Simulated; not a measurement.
# HBr (singlet): PBE, BLYP, r2SCAN, B97M-V, PBE0, B3LYP, wB97M-V, B2PLYP over vertical spin and charge gaps, def2-QZVPP

Aim: run HBr (singlet) with these functionals over vertical spin and charge gaps, and hold them against the top wave-function level at the same points.

Program: an electronic-structure code, Gaussian basis. Level of theory: def2-QZVPP, all electrons in the functionals, frozen cores in the correlation of double hybrids and RPA. These are calculated values, not measurements.

The runs, in order: PBE, BLYP, r2SCAN, B97M-V, PBE0, B3LYP, wB97M-V, B2PLYP, at charge 0, singlet; charge 0, triplet; charge 1, doublet.

6 further runs of the same task are left out: 6 set aside as unsound or not needed.

**1. The system**

The geometry is a PBE0/def2-TZVP stationary point (not a proven minimum). No spin-orbit coupling is included. The filled d shell of Br may be among the frozen orbitals whatever the setting's name suggests; the logs give the count.

2 atoms, charge 0, spin multiplicity 1.

Atoms are counted from 1 here; the program's logs count them from 0.

Bond lengths: Br1–H2 1.421 Å.

No dispersion term is added; B97M-V, wB97M-V hold VV10 nonlocal correlation. B3LYP takes the VWN-RPA correlation.

The geometry shown and the zero of energy belong to the point charge 0, singlet. The yardstick, RCCSD(T), and other wave-function levels (R restricted, U unrestricted, valence and pair active spaces) come from earlier runs.

**2. PBE, charge 0, singlet**

Contents of in.yaml:

```yaml
crystal:
  periodic: [false, false, false]
  atoms:
    - {symbol: Br, position_ang: [0.000000, 0.000000, 0.000000]}
    - {symbol: H, position_ang: [0.000000, 0.000000, 1.420600]}
basis:
  gaussian: {orbitals: "def2-QZVPP.json"}
hamiltonian: {xc: {name: PBE}}
output: {orbitals: {seedname: orbitals}}
```

On the command line:

```bash
> dft run in.yaml --threads 1 --pin off --events-out ev --progress --plain --max-ram 2393MiB
```

Standard output:

```text
Functional definition: PBE
  name "PBE"
  cite "Perdew, Burke & Ernzerhof, Phys. Rev. Lett. 77, 3865 (1996) doi:10.1103/PhysRevLett.77.3865"
  parent pbe
  parameter kappa = 0.804
  parameter beta = 0.06672455060314922
  exchange = pbe_x(kappa = kappa, mu = beta*pi^2/3)
  correlation = pbe_c(beta = beta)
539 factors; their error is unknown
mean field evaluation 1: about -70053.4478 eV, gradient 1.2e1 eV
mean field evaluation 2: about -70053.5058 eV, gradient 9.6e0 eV
mean field evaluation 4: about -70053.6620 eV, gradient 3.6e-1 eV
mean field evaluation 8: about -70053.6537 eV, gradient 6.3e-3 eV
mean field -70053.65366198 eV, -2574.4242880058 hartree, gradient 5.9e-5 eV, S^2 0.000000; 0 other end points of the search recorded, 0 dependent functions left out
reference -70053.65368743 eV, -2574.4242889412 hartree; 18, 18 occupied and 101, 101 virtual orbitals, 539 factors
Total energy: -70053.65368743 eV, -2574.4242889412 hartree
```

It took 0.99 s on 1 thread of Arm Neoverse V1, shared host.

**3. PBE, charge 0, triplet**

Edit in.yaml of step 2 so:

```diff
@@ -7,2 +7,3 @@
   gaussian: {orbitals: "def2-QZVPP.json"}
+magnetization: {spin_polarized: true, initial_magnetization: 2}
 hamiltonian: {xc: {name: PBE}}
```

The command is unchanged.

Standard output:

```text
Functional definition: PBE
  name "PBE"
  cite "Perdew, Burke & Ernzerhof, Phys. Rev. Lett. 77, 3865 (1996) doi:10.1103/PhysRevLett.77.3865"
  parent pbe
  parameter kappa = 0.804
  parameter beta = 0.06672455060314922
  exchange = pbe_x(kappa = kappa, mu = beta*pi^2/3)
  correlation = pbe_c(beta = beta)
539 factors; their error is unknown
mean field evaluation 1: about -70046.7084 eV, gradient 1.3e1 eV
mean field evaluation 2: about -70046.6910 eV, gradient 1.5e1 eV
mean field evaluation 4: about -70047.4955 eV, gradient 3.8e-1 eV
mean field evaluation 8: about -70047.4838 eV, gradient 1.2e-1 eV
mean field evaluation 16: about -70047.4838 eV, gradient 1.1e-5 eV
mean field -70047.48382306 eV, -2574.1975506077 hartree, gradient 5.9e-6 eV, S^2 2.002857; 2 other end points of the search recorded, 0 dependent functions left out
reference -70047.48384895 eV, -2574.1975515592 hartree; 19, 17 occupied and 100, 102 virtual orbitals, 539 factors
Total energy: -70047.48384895 eV, -2574.1975515592 hartree
```

Run time: 2.8 s. Hardware: 1 thread of Arm Neoverse V1, shared host.

From the report: ⟨S²⟩ of the determinant 2.003 (pure triplet: 2.00).

From charge 0, singlet: +6.170 eV.

**4. PBE, charge 1, doublet**

Edit in.yaml of step 3 so:

```diff
@@ -7,3 +7,4 @@
   gaussian: {orbitals: "def2-QZVPP.json"}
-magnetization: {spin_polarized: true, initial_magnetization: 2}
+total_charge: 1
+magnetization: {spin_polarized: true, initial_magnetization: 1}
 hamiltonian: {xc: {name: PBE}}
```

The command is unchanged.

Standard output:

```text
Functional definition: PBE
  name "PBE"
  cite "Perdew, Burke & Ernzerhof, Phys. Rev. Lett. 77, 3865 (1996) doi:10.1103/PhysRevLett.77.3865"
  parent pbe
  parameter kappa = 0.804
  parameter beta = 0.06672455060314922
  exchange = pbe_x(kappa = kappa, mu = beta*pi^2/3)
  correlation = pbe_c(beta = beta)
539 factors; their error is unknown
mean field evaluation 1: about -70041.1280 eV, gradient 1.4e1 eV
mean field evaluation 2: about -70041.2222 eV, gradient 1.8e1 eV
mean field evaluation 4: about -70041.9406 eV, gradient 1.6e0 eV
mean field evaluation 8: about -70041.9413 eV, gradient 1.1e-1 eV
mean field evaluation 16: about -70041.6750 eV, gradient 7.8e0 eV
mean field -70041.94135013 eV, -2573.9938684842 hartree, gradient 5.3e-5 eV, S^2 0.752739; 2 other end points of the search recorded, 0 dependent functions left out
reference -70041.94137804 eV, -2573.9938695101 hartree; 18, 17 occupied and 101, 102 virtual orbitals, 539 factors
Total energy: -70041.94137804 eV, -2573.9938695101 hartree
```

Wall time 2.6 s (1 thread of Arm Neoverse V1, shared host).

From the report: ⟨S²⟩ of the determinant 0.753 (pure doublet: 0.75).

From charge 0, singlet: +11.712 eV.

**5. BLYP, charge 0, singlet**

Contents of in.yaml:

```yaml
crystal:
  periodic: [false, false, false]
  atoms:
    - {symbol: Br, position_ang: [0.000000, 0.000000, 0.000000]}
    - {symbol: H, position_ang: [0.000000, 0.000000, 1.420600]}
basis:
  gaussian: {orbitals: "def2-QZVPP.json"}
hamiltonian: {xc: {name: BLYP}}
```

Same command.

Standard output:

```text
Functional definition: BLYP
  name "BLYP"
  cite "Becke, Phys. Rev. A 38, 3098 (1988) doi:10.1103/PhysRevA.38.3098"
  cite "Lee, Yang & Parr, Phys. Rev. B 37, 785 (1988) doi:10.1103/PhysRevB.37.785"
  parameter beta = 0.0042
  parameter a = 0.04918
  parameter b = 0.132
  parameter c = 0.2533
  parameter d = 0.349
  exchange = b88_x(beta = beta)
  correlation = lyp_c(a = a, b = b, c = c, d = d)
539 factors; their error is unknown
mean field evaluation 1: about -70064.7096 eV, gradient 1.2e1 eV
mean field evaluation 2: about -70064.7645 eV, gradient 1.0e1 eV
mean field evaluation 4: about -70064.9488 eV, gradient 3.2e-1 eV
mean field evaluation 8: about -70064.9404 eV, gradient 8.5e-3 eV
mean field -70064.94039510 eV, -2574.8390677974 hartree, gradient 5.4e-5 eV, S^2 0.000000; 0 other end points of the search recorded, 0 dependent functions left out
reference -70064.94061921 eV, -2574.8390760334 hartree; 18, 18 occupied and 101, 101 virtual orbitals, 539 factors
Total energy: -70064.94061921 eV, -2574.8390760334 hartree
```

Wall time 0.99 s (1 thread of Arm Neoverse V1, shared host).

**6. BLYP, charge 0, triplet**

Edit in.yaml of step 5 so:

```diff
@@ -7,2 +7,3 @@
   gaussian: {orbitals: "def2-QZVPP.json"}
+magnetization: {spin_polarized: true, initial_magnetization: 2}
 hamiltonian: {xc: {name: BLYP}}
```

Launched as before.

Standard output:

```text
Functional definition: BLYP
  name "BLYP"
  cite "Becke, Phys. Rev. A 38, 3098 (1988) doi:10.1103/PhysRevA.38.3098"
  cite "Lee, Yang & Parr, Phys. Rev. B 37, 785 (1988) doi:10.1103/PhysRevB.37.785"
  parameter beta = 0.0042
  parameter a = 0.04918
  parameter b = 0.132
  parameter c = 0.2533
  parameter d = 0.349
  exchange = b88_x(beta = beta)
  correlation = lyp_c(a = a, b = b, c = c, d = d)
539 factors; their error is unknown
mean field evaluation 1: about -70057.9980 eV, gradient 1.4e1 eV
mean field evaluation 2: about -70057.6327 eV, gradient 1.8e1 eV
mean field evaluation 4: about -70058.6178 eV, gradient 6.0e0 eV
mean field evaluation 8: about -70058.7725 eV, gradient 1.3e0 eV
mean field evaluation 16: about -70058.7688 eV, gradient 1.4e-3 eV
mean field evaluation 32: about -70058.7688 eV, gradient 4.3e-6 eV
mean field -70058.76879641 eV, -2574.6122657291 hartree, gradient 4.3e-6 eV, S^2 2.002288; 2 other end points of the search recorded, 0 dependent functions left out
reference -70058.76900477 eV, -2574.6122733859 hartree; 19, 17 occupied and 100, 102 virtual orbitals, 539 factors
Total energy: -70058.76900477 eV, -2574.6122733859 hartree
```

It took 2.8 s on 1 thread of Arm Neoverse V1, shared host.

From the report: ⟨S²⟩ of the determinant 2.002 (pure triplet: 2.00).

From charge 0, singlet: +6.172 eV.

**7. BLYP, charge 1, doublet**

Edit in.yaml of step 6 so:

```diff
@@ -7,3 +7,4 @@
   gaussian: {orbitals: "def2-QZVPP.json"}
-magnetization: {spin_polarized: true, initial_magnetization: 2}
+total_charge: 1
+magnetization: {spin_polarized: true, initial_magnetization: 1}
 hamiltonian: {xc: {name: BLYP}}
```

Same command.

Standard output:

```text
Functional definition: BLYP
  name "BLYP"
  cite "Becke, Phys. Rev. A 38, 3098 (1988) doi:10.1103/PhysRevA.38.3098"
  cite "Lee, Yang & Parr, Phys. Rev. B 37, 785 (1988) doi:10.1103/PhysRevB.37.785"
  parameter beta = 0.0042
  parameter a = 0.04918
  parameter b = 0.132
  parameter c = 0.2533
  parameter d = 0.349
  exchange = b88_x(beta = beta)
  correlation = lyp_c(a = a, b = b, c = c, d = d)
539 factors; their error is unknown
mean field evaluation 1: about -70052.4146 eV, gradient 1.5e1 eV
mean field evaluation 2: about -70052.5270 eV, gradient 1.8e1 eV
mean field evaluation 4: about -70053.1596 eV, gradient 6.5e0 eV
mean field evaluation 8: about -70053.3267 eV, gradient 9.4e-1 eV
mean field evaluation 16: about -70053.3219 eV, gradient 1.2e-4 eV
mean field -70053.32187992 eV, -2574.4120952400 hartree, gradient 3.0e-5 eV, S^2 0.752068; 3 other end points of the search recorded, 0 dependent functions left out
reference -70053.32209901 eV, -2574.4121032916 hartree; 18, 17 occupied and 101, 102 virtual orbitals, 539 factors
Total energy: -70053.32209901 eV, -2574.4121032916 hartree
```

It took 2.8 s on 1 thread of Arm Neoverse V1, shared host.

From the report: ⟨S²⟩ of the determinant 0.752 (pure doublet: 0.75).

From charge 0, singlet: +11.619 eV.

**8. r2SCAN, charge 0, singlet**

Edit in.yaml of step 7 so:

```diff
@@ -7,4 +7,2 @@
   gaussian: {orbitals: "def2-QZVPP.json"}
-total_charge: 1
-magnetization: {spin_polarized: true, initial_magnetization: 1}
-hamiltonian: {xc: {name: BLYP}}
+hamiltonian: {xc: {name: r2SCAN}}
```

The command is unchanged.

Standard output:

```text
Functional definition: r2SCAN
  name "r2SCAN"
  cite "Furness, Kaplan, Ning, Perdew & Sun, J. Phys. Chem. Lett. 11, 8208 (2020) doi:10.1021/acs.jpclett.0c02405"
  cite "Furness, Kaplan, Ning, Perdew & Sun, J. Phys. Chem. Lett. 11, 9248 (2020) doi:10.1021/acs.jpclett.0c03077"
  parent r2scan
  parameter k0 = 0.174
  parameter k1 = 0.065
  parameter a1 = 4.9479
  exchange = r2scan_x(k0 = k0, k1 = k1, a1 = a1)
  correlation = r2scan_c
539 factors; their error is unknown
mean field evaluation 1: about -70063.5793 eV, gradient 8.8e0 eV
mean field evaluation 2: about -70063.6482 eV, gradient 7.0e0 eV
mean field evaluation 4: about -70063.7282 eV, gradient 2.4e-1 eV
mean field evaluation 8: about -70063.7177 eV, gradient 1.1e-2 eV
mean field -70063.71773049 eV, -2574.7941357018 hartree, gradient 3.5e-5 eV, S^2 0.000000; 0 other end points of the search recorded, 0 dependent functions left out
reference -70063.71773793 eV, -2574.7941359753 hartree; 18, 18 occupied and 101, 101 virtual orbitals, 539 factors
Total energy: -70063.71773793 eV, -2574.7941359753 hartree
```

Wall time 2.1 s (1 thread of Arm Neoverse V1, shared host).

**9. r2SCAN, charge 0, triplet**

Edit in.yaml of step 8 so:

```diff
@@ -7,2 +7,3 @@
   gaussian: {orbitals: "def2-QZVPP.json"}
+magnetization: {spin_polarized: true, initial_magnetization: 2}
 hamiltonian: {xc: {name: r2SCAN}}
```

Same command.

Standard output:

```text
Functional definition: r2SCAN
  name "r2SCAN"
  cite "Furness, Kaplan, Ning, Perdew & Sun, J. Phys. Chem. Lett. 11, 8208 (2020) doi:10.1021/acs.jpclett.0c02405"
  cite "Furness, Kaplan, Ning, Perdew & Sun, J. Phys. Chem. Lett. 11, 9248 (2020) doi:10.1021/acs.jpclett.0c03077"
  parent r2scan
  parameter k0 = 0.174
  parameter k1 = 0.065
  parameter a1 = 4.9479
  exchange = r2scan_x(k0 = k0, k1 = k1, a1 = a1)
  correlation = r2scan_c
539 factors; their error is unknown
mean field evaluation 1: about -70056.8186 eV, gradient 1.2e1 eV
mean field evaluation 2: about -70057.0561 eV, gradient 1.2e1 eV
mean field evaluation 4: about -70057.5312 eV, gradient 3.2e-1 eV
mean field evaluation 8: about -70057.5174 eV, gradient 3.4e-2 eV
mean field evaluation 16: about -70057.1461 eV, gradient 8.2e0 eV
mean field -70057.51740267 eV, -2574.5662778572 hartree, gradient 3.5e-5 eV, S^2 2.005940; 1 other end points of the search recorded, 0 dependent functions left out
reference -70057.51741306 eV, -2574.5662782393 hartree; 19, 17 occupied and 100, 102 virtual orbitals, 539 factors
Total energy: -70057.51741306 eV, -2574.5662782393 hartree
```

Wall time 6.5 s (1 thread of Arm Neoverse V1, shared host).

From the report: ⟨S²⟩ of the determinant 2.006 (pure triplet: 2.00).

From charge 0, singlet: +6.200 eV.

**10. r2SCAN, charge 1, doublet**

Edit in.yaml of step 9 so:

```diff
@@ -7,3 +7,4 @@
   gaussian: {orbitals: "def2-QZVPP.json"}
-magnetization: {spin_polarized: true, initial_magnetization: 2}
+total_charge: 1
+magnetization: {spin_polarized: true, initial_magnetization: 1}
 hamiltonian: {xc: {name: r2SCAN}}
```

The command is unchanged.

Standard output:

```text
Functional definition: r2SCAN
  name "r2SCAN"
  cite "Furness, Kaplan, Ning, Perdew & Sun, J. Phys. Chem. Lett. 11, 8208 (2020) doi:10.1021/acs.jpclett.0c02405"
  cite "Furness, Kaplan, Ning, Perdew & Sun, J. Phys. Chem. Lett. 11, 9248 (2020) doi:10.1021/acs.jpclett.0c03077"
  parent r2scan
  parameter k0 = 0.174
  parameter k1 = 0.065
  parameter a1 = 4.9479
  exchange = r2scan_x(k0 = k0, k1 = k1, a1 = a1)
  correlation = r2scan_c
539 factors; their error is unknown
mean field evaluation 1: about -70051.2945 eV, gradient 1.4e1 eV
mean field evaluation 2: about -70051.6527 eV, gradient 1.5e1 eV
mean field evaluation 4: about -70051.9663 eV, gradient 4.1e-1 eV
mean field evaluation 8: about -70051.9564 eV, gradient 7.0e-3 eV
mean field evaluation 16: about -70051.9561 eV, gradient 2.4e-1 eV
mean field -70051.95638213 eV, -2574.3619141220 hartree, gradient 7.4e-5 eV, S^2 0.755105; 1 other end points of the search recorded, 0 dependent functions left out
reference -70051.95639211 eV, -2574.3619144887 hartree; 18, 17 occupied and 101, 102 virtual orbitals, 539 factors
Total energy: -70051.95639211 eV, -2574.3619144887 hartree
```

Wall time 6 s (1 thread of Arm Neoverse V1, shared host).

From the report: ⟨S²⟩ of the determinant 0.755 (pure doublet: 0.75).

From charge 0, singlet: +11.761 eV.

**11. B97M-V, charge 0, singlet**

Edit in.yaml of step 10 so:

```diff
@@ -7,4 +7,2 @@
   gaussian: {orbitals: "def2-QZVPP.json"}
-total_charge: 1
-magnetization: {spin_polarized: true, initial_magnetization: 1}
-hamiltonian: {xc: {name: r2SCAN}}
+hamiltonian: {xc: {name: B97M-V}}
```

Launched as before.

Standard output, shortened:

```text
Functional definition: B97M-V
  name "B97M-V"
  cite "Mardirossian & Head-Gordon, J. Chem. Phys. 142, 074111 (2015) doi:10.1063/1.4907719"
  cite "Becke, J. Chem. Phys. 107, 8554 (1997) doi:10.1063/1.475007"
  cite "Vydrov & Van Voorhis, J. Chem. Phys. 133, 244103 (2010) doi:10.1063/1.3521275"
  # Of w^i u^j: cxij and so on, Table III.
[...]
  gx(w, u) = cx00 + cx01*u + cx02*u^2 + (cx10 + cx11*u)*w
  gss(w, u) = css00 + css02*u^2 + css10*w + (css32*w^3 + css42*w^4)*u^2
  gos(w, u) = cos00 + cos01*u + cos03*u^3 + cos10*w + cos32*w^3*u^2
[...]
      + integral(e_c_pw_mod_opposite_spin*gos(b97_w_opposite, b97_u_opposite)) + vv10(b, c)
539 factors; their error is unknown
[...]
mean field -70051.52667963 eV, -2574.3461228462 hartree, gradient 8.4e-5 eV, S^2 0.000000; 0 other end points of the search recorded, 0 dependent functions left out
reference -70051.52671610 eV, -2574.3461241864 hartree; 18, 18 occupied and 101, 101 virtual orbitals, 539 factors
Total energy: -70051.52671610 eV, -2574.3461241864 hartree
```

It took 4.2 s on 1 thread of Arm Neoverse V1, shared host.

**12. B97M-V, charge 0, triplet**

Edit in.yaml of step 11 so:

```diff
@@ -7,2 +7,3 @@
   gaussian: {orbitals: "def2-QZVPP.json"}
+magnetization: {spin_polarized: true, initial_magnetization: 2}
 hamiltonian: {xc: {name: B97M-V}}
```

Launched as before.

Standard output, shortened:

```text
Functional definition: B97M-V
  name "B97M-V"
  cite "Mardirossian & Head-Gordon, J. Chem. Phys. 142, 074111 (2015) doi:10.1063/1.4907719"
  cite "Becke, J. Chem. Phys. 107, 8554 (1997) doi:10.1063/1.475007"
  cite "Vydrov & Van Voorhis, J. Chem. Phys. 133, 244103 (2010) doi:10.1063/1.3521275"
  # Of w^i u^j: cxij and so on, Table III.
[...]
  gx(w, u) = cx00 + cx01*u + cx02*u^2 + (cx10 + cx11*u)*w
  gss(w, u) = css00 + css02*u^2 + css10*w + (css32*w^3 + css42*w^4)*u^2
  gos(w, u) = cos00 + cos01*u + cos03*u^3 + cos10*w + cos32*w^3*u^2
[...]
      + integral(e_c_pw_mod_opposite_spin*gos(b97_w_opposite, b97_u_opposite)) + vv10(b, c)
539 factors; their error is unknown
[...]
mean field -70045.28668262 eV, -2574.1168071859 hartree, gradient 2.4e-5 eV, S^2 2.004702; 2 other end points of the search recorded, 0 dependent functions left out
reference -70045.28672264 eV, -2574.1168086563 hartree; 19, 17 occupied and 100, 102 virtual orbitals, 539 factors
Total energy: -70045.28672264 eV, -2574.1168086563 hartree
```

It took 11 s on 1 thread of Arm Neoverse V1, shared host.

From the report: ⟨S²⟩ of the determinant 2.005 (pure triplet: 2.00).

From charge 0, singlet: +6.240 eV.

**13. B97M-V, charge 1, doublet**

Edit in.yaml of step 12 so:

```diff
@@ -7,3 +7,4 @@
   gaussian: {orbitals: "def2-QZVPP.json"}
-magnetization: {spin_polarized: true, initial_magnetization: 2}
+total_charge: 1
+magnetization: {spin_polarized: true, initial_magnetization: 1}
 hamiltonian: {xc: {name: B97M-V}}
```

The command is unchanged.

Standard output, shortened:

```text
Functional definition: B97M-V
  name "B97M-V"
  cite "Mardirossian & Head-Gordon, J. Chem. Phys. 142, 074111 (2015) doi:10.1063/1.4907719"
  cite "Becke, J. Chem. Phys. 107, 8554 (1997) doi:10.1063/1.475007"
  cite "Vydrov & Van Voorhis, J. Chem. Phys. 133, 244103 (2010) doi:10.1063/1.3521275"
  # Of w^i u^j: cxij and so on, Table III.
[...]
  gx(w, u) = cx00 + cx01*u + cx02*u^2 + (cx10 + cx11*u)*w
  gss(w, u) = css00 + css02*u^2 + css10*w + (css32*w^3 + css42*w^4)*u^2
  gos(w, u) = cos00 + cos01*u + cos03*u^3 + cos10*w + cos32*w^3*u^2
[...]
      + integral(e_c_pw_mod_opposite_spin*gos(b97_w_opposite, b97_u_opposite)) + vv10(b, c)
539 factors; their error is unknown
[...]
mean field -70039.81271514 eV, -2573.9156425913 hartree, gradient 1.8e-5 eV, S^2 0.754484; 3 other end points of the search recorded, 0 dependent functions left out
reference -70039.81275575 eV, -2573.9156440836 hartree; 18, 17 occupied and 101, 102 virtual orbitals, 539 factors
Total energy: -70039.81275575 eV, -2573.9156440836 hartree
```

Wall time 11 s (1 thread of Arm Neoverse V1, shared host).

From the report: ⟨S²⟩ of the determinant 0.754 (pure doublet: 0.75).

From charge 0, singlet: +11.714 eV.

**14. PBE0, charge 0, singlet**

Contents of in.yaml:

```yaml
crystal:
  periodic: [false, false, false]
  atoms:
    - {symbol: Br, position_ang: [0.000000, 0.000000, 0.000000]}
    - {symbol: H, position_ang: [0.000000, 0.000000, 1.420600]}
basis:
  gaussian: {orbitals: "def2-QZVPP.json"}
hamiltonian: {xc: {name: PBE0}}
output: {orbitals: {seedname: orbitals}}
```

Launched as before.

Standard output:

```text
Functional definition: PBE0
  name "PBE0"
  cite "Adamo & Barone, J. Chem. Phys. 110, 6158 (1999) doi:10.1063/1.478522"
  cite "Perdew, Burke & Ernzerhof, Phys. Rev. Lett. 77, 3865 (1996) doi:10.1103/PhysRevLett.77.3865"
  parent pbe
  parameter a = 0.25
  parameter kappa = 0.804
  parameter beta = 0.06672455060314922
  exchange = (1 - a)*pbe_x(kappa = kappa, mu = beta*pi^2/3) + a*exact_x
  correlation = pbe_c(beta = beta)
617 factors; their error is unknown
mean field evaluation 1: about -70055.7506 eV, gradient 7.2e0 eV
mean field evaluation 2: about -70055.8173 eV, gradient 4.1e0 eV
mean field evaluation 4: about -70055.8563 eV, gradient 1.9e-1 eV
mean field evaluation 8: about -70056.0353 eV, gradient 1.6e-2 eV
mean field -70056.03525166 eV, -2574.5118098123 hartree, gradient 7.3e-5 eV, S^2 0.000000; 0 other end points of the search recorded, 0 dependent functions left out
reference -70056.03527042 eV, -2574.5118105016 hartree; 18, 18 occupied and 101, 101 virtual orbitals, 617 factors
Total energy: -70056.03527042 eV, -2574.5118105016 hartree
```

It took 1.3 s on 1 thread of Arm Neoverse V1, shared host.

**15. PBE0, charge 0, triplet**

Edit in.yaml of step 14 so:

```diff
@@ -7,2 +7,3 @@
   gaussian: {orbitals: "def2-QZVPP.json"}
+magnetization: {spin_polarized: true, initial_magnetization: 2}
 hamiltonian: {xc: {name: PBE0}}
```

The command is unchanged.

Standard output:

```text
Functional definition: PBE0
  name "PBE0"
  cite "Adamo & Barone, J. Chem. Phys. 110, 6158 (1999) doi:10.1063/1.478522"
  cite "Perdew, Burke & Ernzerhof, Phys. Rev. Lett. 77, 3865 (1996) doi:10.1103/PhysRevLett.77.3865"
  parent pbe
  parameter a = 0.25
  parameter kappa = 0.804
  parameter beta = 0.06672455060314922
  exchange = (1 - a)*pbe_x(kappa = kappa, mu = beta*pi^2/3) + a*exact_x
  correlation = pbe_c(beta = beta)
617 factors; their error is unknown
mean field evaluation 1: about -70049.1334 eV, gradient 1.0e1 eV
mean field evaluation 2: about -70049.4346 eV, gradient 8.7e0 eV
mean field evaluation 4: about -70049.6517 eV, gradient 3.0e-1 eV
mean field evaluation 8: about -70049.8302 eV, gradient 1.6e-1 eV
mean field evaluation 16: about -70049.8302 eV, gradient 3.7e-5 eV
mean field -70049.83021105 eV, -2574.2837787757 hartree, gradient 3.7e-5 eV, S^2 2.004459; 0 other end points of the search recorded, 0 dependent functions left out
reference -70049.83023094 eV, -2574.2837795066 hartree; 19, 17 occupied and 100, 102 virtual orbitals, 617 factors
Total energy: -70049.83023094 eV, -2574.2837795066 hartree
```

Wall time 2.6 s (1 thread of Arm Neoverse V1, shared host).

From the report: ⟨S²⟩ of the determinant 2.004 (pure triplet: 2.00).

From charge 0, singlet: +6.205 eV.

(Continued in part 2 of 2.)
